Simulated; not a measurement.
**C₃H₆ClNSi: a spread of methods and bases**

How do the results and run time of C₃H₆ClNSi respond when the settings are drawn wide?

The runs use an electronic-structure code, Gaussian basis; the settings change from run to run.

### 1 The geometry

An earlier PBE0-D4 in a triple-zeta def2 set relaxation fixed the geometry.

SMILES `C[Si](C)(Cl)C#N`, 12 atoms, charge 0, spin multiplicity 1.

Atoms are counted from 1 here; the program's logs count them from 0.

Bond lengths: C1–Si2 1.849 Å, C1–H7 1.093 Å, C1–H8 1.091 Å, C1–H9 1.093 Å, Si2–C3 1.849 Å, Si2–Cl4 2.052 Å, Si2–C5 1.858 Å, C3–H10 1.091 Å, C3–H11 1.092 Å, C3–H12 1.093 Å, C5–N6 1.152 Å. Angles: Si2–C1–H7 110.3°, Si2–C1–H8 110.8°, Si2–C1–H9 110.2°, H7–C1–H8 108.5°, H7–C1–H9 108.6°, H8–C1–H9 108.5°, C1–Si2–C3 114.9°, C1–Si2–Cl4 109.9°, C1–Si2–C5 107.9°, C3–Si2–Cl4 109.9°, C3–Si2–C5 107.9°, Cl4–Si2–C5 105.9°, Si2–C3–H10 110.8°, Si2–C3–H11 110.3°, Si2–C3–H12 110.2°, H10–C3–H11 108.5°, H10–C3–H12 108.5°, H11–C3–H12 108.6° and more.

### 2 B2PLYP/def2-mTZVP

This run has atoms shaken by 0.15 Å.

The input, in.yaml:

```yaml
crystal:
  periodic: [false, false, false]
  atoms:
    - {symbol: C, position_ang: [-1.126450, -0.528104, 0.959788]}
    - {symbol: Si, position_ang: [-0.110458, 0.243646, -0.300088]}
    - {symbol: C, position_ang: [1.416278, -0.379854, -0.195680]}
    - {symbol: Cl, position_ang: [-0.862007, -0.882558, -2.290088]}
    - {symbol: C, position_ang: [-0.415985, 1.891959, -0.682310]}
    - {symbol: N, position_ang: [-0.439045, 2.846097, -0.535637]}
    - {symbol: H, position_ang: [-0.958374, -1.560897, 1.204566]}
    - {symbol: H, position_ang: [-2.260696, -0.226636, 0.609646]}
    - {symbol: H, position_ang: [-1.038487, -0.003712, 2.004731]}
    - {symbol: H, position_ang: [2.447754, 0.145979, -1.174182]}
    - {symbol: H, position_ang: [1.978665, -1.509336, -0.179606]}
    - {symbol: H, position_ang: [2.181951, 0.037229, 0.814994]}
basis:
  gaussian: {orbitals: def2-mTZVP}
hamiltonian: {xc: {name: B2PLYP}}
```

Command:

```
> dft run in.yaml --threads 4 --pin off --events-out ev --progress --plain --max-ram 10444MiB
```

The log of the run:

```text
Functional definition: B2PLYP
  name "B2PLYP"
  cite "Grimme, J. Chem. Phys. 124, 034108 (2006) doi:10.1063/1.2148954"
  cite "Becke, Phys. Rev. A 38, 3098 (1988) doi:10.1103/PhysRevA.38.3098"
  cite "Lee, Yang & Parr, Phys. Rev. B 37, 785 (1988) doi:10.1103/PhysRevB.37.785"
  parameter a = 0.53
  parameter c = 0.27
  exchange = (1 - a)*b88_x + a*exact_x
  correlation = (1 - c)*lyp_c + c*(mp2_os + mp2_ss)
1262 factors; integrals over basis functions are off by at most 1.1e-3 eV
mean field evaluation 1: about -25066.1642 eV, gradient 6.3e1 eV
mean field evaluation 2: about -25066.1652 eV, gradient 6.3e1 eV
mean field evaluation 4: about -25074.5835 eV, gradient 8.3e0 eV
mean field evaluation 8: about -25074.7220 eV, gradient 7.6e-1 eV
mean field evaluation 16: about -25074.7234 eV, gradient 2.0e-4 eV
mean field -25074.72338352 eV, -921.4790880865 hartree, gradient 4.9e-6 eV, S^2 0.000000; 0 other end points of the search recorded, 0 dependent functions left out
14 core orbitals not correlated: weight in the atoms' cores, before any rotation towards them, 1.000 or more for the frozen orbitals, at most 0.000 for the correlated occupied ones
reference -25074.72357979 eV, -921.4790952990 hartree; 17, 17 occupied and 107, 107 virtual orbitals, 1262 factors
second order -26.28909102 eV of doubles, -0.00000000 eV of singles
Total energy: -25081.82163436 eV, -921.7399439934 hartree
```

It took 2.6 s on 4 threads of Arm Neoverse V2, shared host.

### 3 wPBEh/STO-3G

Options: atoms shaken by 0.08 Å, finite nuclei, a point charge of 0.50 e beside it.

The input, in.yaml:

```yaml
crystal:
  periodic: [false, false, false]
  atoms:
    - {symbol: C, position_ang: [-1.181705, -0.521166, 0.878487]}
    - {symbol: Si, position_ang: [-0.208900, -0.081864, -0.481132]}
    - {symbol: C, position_ang: [1.508019, -0.113075, -0.214765]}
    - {symbol: Cl, position_ang: [-0.872372, -0.851465, -2.108473]}
    - {symbol: C, position_ang: [-0.503989, 1.875147, -0.785411]}
    - {symbol: N, position_ang: [-0.618544, 3.051443, -0.680291]}
    - {symbol: H, position_ang: [-1.123236, -1.619155, 1.000364]}
    - {symbol: H, position_ang: [-2.237086, -0.374543, 0.919260]}
    - {symbol: H, position_ang: [-0.985282, -0.111958, 1.846946]}
    - {symbol: H, position_ang: [2.200072, 0.089716, -1.178298]}
    - {symbol: H, position_ang: [1.760072, -1.375958, -0.380444]}
    - {symbol: H, position_ang: [1.838699, 0.265493, 0.720426]}
basis:
  gaussian: {orbitals: STO-3G, nuclear_model: gaussian, point_charges: [{charge: 0.50, position_ang: [5.977, 0.823, 0.540]}]}
hamiltonian: {xc: {name: wPBEh}}
output: {forces: true}
```

Launched as before.

The log of the run, cut to the lines that bear on the results:

```text
Functional definition: wPBEh
  name "wPBEh"
  cite "Heyd, Scuseria & Ernzerhof, J. Chem. Phys. 118, 8207 (2003) doi:10.1063/1.1564060"
  cite "Krukau, Vydrov, Izmaylov & Scuseria, J. Chem. Phys. 125, 224106 (2006) doi:10.1063/1.2404663"
  cite "Heyd & Scuseria, J. Chem. Phys. 120, 7274 (2004) doi:10.1063/1.1668634"
  cite "Ernzerhof & Perdew, J. Chem. Phys. 109, 3313 (1998) doi:10.1063/1.476928"
  cite "Perdew, Burke & Ernzerhof, Phys. Rev. Lett. 77, 3865 (1996) doi:10.1103/PhysRevLett.77.3865"
  parent pbe
[...]
557 factors; integrals over basis functions are off by at most 4.0e-5 eV
91 factors; integrals over basis functions are off by at most 1.9e-7 eV
[...]
mean field -24802.12395141 eV, -911.4612437310 hartree, gradient 7.1e-5 eV, S^2 0.000000; 0 other end points of the search recorded, 0 dependent functions left out
[...]
Atom 2 at     1.508019    -0.113075    -0.214765 Å, force     5.829475    -7.048616    -5.434442 eV/Å
Atom 3 at    -0.872372    -0.851465    -2.108473 Å, force    -1.550619    -2.730763    -4.626362 eV/Å
Atom 4 at    -0.503989     1.875147    -0.785411 Å, force     0.303781    -2.953460     0.948749 eV/Å
Atom 5 at    -0.618544     3.051443    -0.680291 Å, force    -0.075941     0.764923    -0.237596 eV/Å
Atom 6 at    -1.123236    -1.619155     1.000364 Å, force     0.259285     0.299402     0.186804 eV/Å
Atom 7 at    -2.237086    -0.374543     0.919260 Å, force    -1.368689     0.523650    -1.507347 eV/Å
Atom 8 at    -0.985282    -0.111958     1.846946 Å, force     1.539777     0.547945     0.763928 eV/Å
Atom 9 at     2.200072     0.089716    -1.178298 Å, force    -2.129991     1.032635     2.938283 eV/Å
Atom 10 at     1.760072    -1.375958    -0.380444 Å, force    -0.786302     4.198631     2.002107 eV/Å
Atom 11 at     1.838699     0.265493     0.720426 Å, force     0.851232     0.390542     1.060593 eV/Å
Dipole moment:     0.266482    -0.800815     0.509815 e Å
```

Wall time 0.85 s (4 threads of Arm Neoverse V2, shared host).

Largest force 10.639 eV/Å, dipole 4.74 D.

### 4 r2SCAN50/cc-pVTZ

The input, in.yaml:

```yaml
crystal:
  periodic: [false, false, false]
  atoms:
    - {symbol: C, position_ang: [-1.208101, -0.578539, 0.995958]}
    - {symbol: Si, position_ang: [-0.186952, 0.005392, -0.431074]}
    - {symbol: C, position_ang: [1.630242, -0.293767, -0.262395]}
    - {symbol: Cl, position_ang: [-0.875308, -0.832255, -2.173281]}
    - {symbol: C, position_ang: [-0.449648, 1.835561, -0.609419]}
    - {symbol: N, position_ang: [-0.597001, 2.975580, -0.683465]}
    - {symbol: H, position_ang: [-1.101554, -1.658700, 1.120288]}
    - {symbol: H, position_ang: [-2.263448, -0.351274, 0.835559]}
    - {symbol: H, position_ang: [-0.884774, -0.088543, 1.918044]}
    - {symbol: H, position_ang: [2.168478, 0.093373, -1.129321]}
    - {symbol: H, position_ang: [1.831214, -1.364447, -0.179879]}
    - {symbol: H, position_ang: [2.013755, 0.202316, 0.632984]}
basis:
  gaussian: {orbitals: cc-pVTZ}
hamiltonian: {xc: {name: r2SCAN50}}
output: {forces: true}
```

Same command.

The log of the run, cut to the lines that bear on the results:

```text
Functional definition: r2SCAN50
  name "r2SCAN50"
  cite "Bursch, Neugebauer, Ehlert & Grimme, J. Chem. Phys. 156, 134105 (2022) doi:10.1063/5.0086040"
  cite "Furness, Kaplan, Ning, Perdew & Sun, J. Phys. Chem. Lett. 11, 8208 (2020) doi:10.1021/acs.jpclett.0c02405"
  cite "Furness, Kaplan, Ning, Perdew & Sun, J. Phys. Chem. Lett. 11, 9248 (2020) doi:10.1021/acs.jpclett.0c03077"
  parent r2scan
[...]
1797 factors; their error is unknown
[...]
mean field -25098.11558318 eV, -922.3387355680 hartree, gradient 2.4e-5 eV, S^2 0.000000; 0 other end points of the search recorded, 0 dependent functions left out
[...]
reference -25098.11559004 eV, -922.3387358202 hartree; 31, 31 occupied and 241, 241 virtual orbitals, 1797 factors
Total energy: -25098.11559004 eV, -922.3387358202 hartree
Atom 0 at    -1.208101    -0.578539     0.995958 Å, force    -0.107984    -0.057409     0.137491 eV/Å
[...]
Atom 2 at     1.630242    -0.293767    -0.262395 Å, force     0.181638    -0.028198     0.009119 eV/Å
Atom 3 at    -0.875308    -0.832255    -2.173281 Å, force     0.039497     0.046551     0.099610 eV/Å
Atom 4 at    -0.449648     1.835561    -0.609419 Å, force    -0.214772     1.624219    -0.115856 eV/Å
Atom 5 at    -0.597001     2.975580    -0.683465 Å, force     0.218191    -1.669449     0.113548 eV/Å
Atom 6 at    -1.101554    -1.658700     1.120288 Å, force    -0.030960     0.322052    -0.039027 eV/Å
Atom 7 at    -2.263448    -0.351274     0.835559 Å, force     0.314588    -0.067475     0.045780 eV/Å
Atom 8 at    -0.884774    -0.088543     1.918044 Å, force    -0.095518    -0.146015    -0.276911 eV/Å
Atom 9 at     2.168478     0.093373    -1.129321 Å, force    -0.161960    -0.115308     0.257067 eV/Å
Atom 10 at     1.831214    -1.364447    -0.179879 Å, force    -0.061941     0.318920    -0.025320 eV/Å
Atom 11 at     2.013755     0.202316     0.632984 Å, force    -0.116420    -0.148185    -0.267676 eV/Å
Dipole moment:     0.267438    -0.708186     0.442867 e Å
```

Wall time 9 s (4 threads of Arm Neoverse V2, shared host); peak memory 1 GiB.

Largest force 1.687 eV/Å, dipole 4.21 D.

### 5 wB97X-V/def2-TZVPP

This run has coordinates scaled by 0.96, finite nuclei, high accuracy, the search for lower states set to light.

The input, in.yaml:

```yaml
crystal:
  periodic: [false, false, false]
  atoms:
    - {symbol: C, position_ang: [-1.159777, -0.555397, 0.956120]}
    - {symbol: Si, position_ang: [-0.179473, 0.005176, -0.413831]}
    - {symbol: C, position_ang: [1.565032, -0.282016, -0.251899]}
    - {symbol: Cl, position_ang: [-0.840296, -0.798965, -2.086350]}
    - {symbol: C, position_ang: [-0.431662, 1.762138, -0.585042]}
    - {symbol: N, position_ang: [-0.573121, 2.856557, -0.656127]}
    - {symbol: H, position_ang: [-1.057492, -1.592352, 1.075477]}
    - {symbol: H, position_ang: [-2.172910, -0.337223, 0.802136]}
    - {symbol: H, position_ang: [-0.849383, -0.085001, 1.841323]}
    - {symbol: H, position_ang: [2.081739, 0.089638, -1.084149]}
    - {symbol: H, position_ang: [1.757965, -1.309869, -0.172683]}
    - {symbol: H, position_ang: [1.933204, 0.194223, 0.607664]}
basis:
  gaussian: {orbitals: def2-TZVPP, nuclear_model: gaussian}
hamiltonian: {xc: {name: wB97X-V}}
accuracy: high
scf: {lower_state_search: light}
output: {forces: true}
```

Same command.

The log of the run, cut to the lines that bear on the results:

```text
Functional definition: wB97X-V
  name "wB97X-V"
  cite "Mardirossian & Head-Gordon, Phys. Chem. Chem. Phys. 16, 9904 (2014) doi:10.1039/C3CP54374A"
  cite "Becke, J. Chem. Phys. 107, 8554 (1997) doi:10.1063/1.475007"
  cite "Vydrov & Van Voorhis, J. Chem. Phys. 133, 244103 (2010) doi:10.1063/1.3521275"
[...]
      + integral(e_c_pw_opposite_spin*poly(b97_u_opposite, cos0, cos1)) + vv10(b, c)
4976 factors; integrals over basis functions are off by at most 6.2e-8 eV
561 factors; integrals over basis functions are off by at most 2.6e-9 eV
[...]
mean field -25098.62793591 eV, -922.3575641837 hartree, gradient 2.1e-8 eV, S^2 0.000000; 0 other end points of the search recorded, 0 dependent functions left out
[...]
reference -25098.62793571 eV, -922.3575641764 hartree; 31, 31 occupied and 261, 261 virtual orbitals, 4976 factors
Total energy: -25098.62793571 eV, -922.3575641764 hartree
[...]
Atom 2 at     1.565032    -0.282016    -0.251899 Å, force     0.056698    -0.014918     0.062070 eV/Å
Atom 3 at    -0.840296    -0.798965    -2.086350 Å, force    -0.692413    -0.874690    -1.759754 eV/Å
Atom 4 at    -0.431662     1.762138    -0.585042 Å, force     0.571107    -4.505892     0.267188 eV/Å
Atom 5 at    -0.573121     2.856557    -0.656127 Å, force    -0.849512     6.560703    -0.429881 eV/Å
Atom 6 at    -1.057492    -1.592352     1.075477 Å, force     0.133800    -1.693618     0.237813 eV/Å
Atom 7 at    -2.172910    -0.337223     0.802136 Å, force    -1.671514     0.339584    -0.212814 eV/Å
Atom 8 at    -0.849383    -0.085001     1.841323 Å, force     0.462594     0.733585     1.473086 eV/Å
Atom 9 at     2.081739     0.089638    -1.084149 Å, force     0.886172     0.596142    -1.346750 eV/Å
Atom 10 at     1.757965    -1.309869    -0.172683 Å, force     0.368439    -1.670114     0.133853 eV/Å
Atom 11 at     1.933204     0.194223     0.607664 Å, force     0.656327     0.753056     1.387159 eV/Å
Dipole moment:     0.237139    -0.681109     0.380649 e Å
```

It took 67 s on 4 threads of Arm Neoverse V2, shared host; peak memory 3.2 GiB.

Largest force 6.629 eV/Å, dipole 3.92 D.

(Continued in part 2 of 2.)
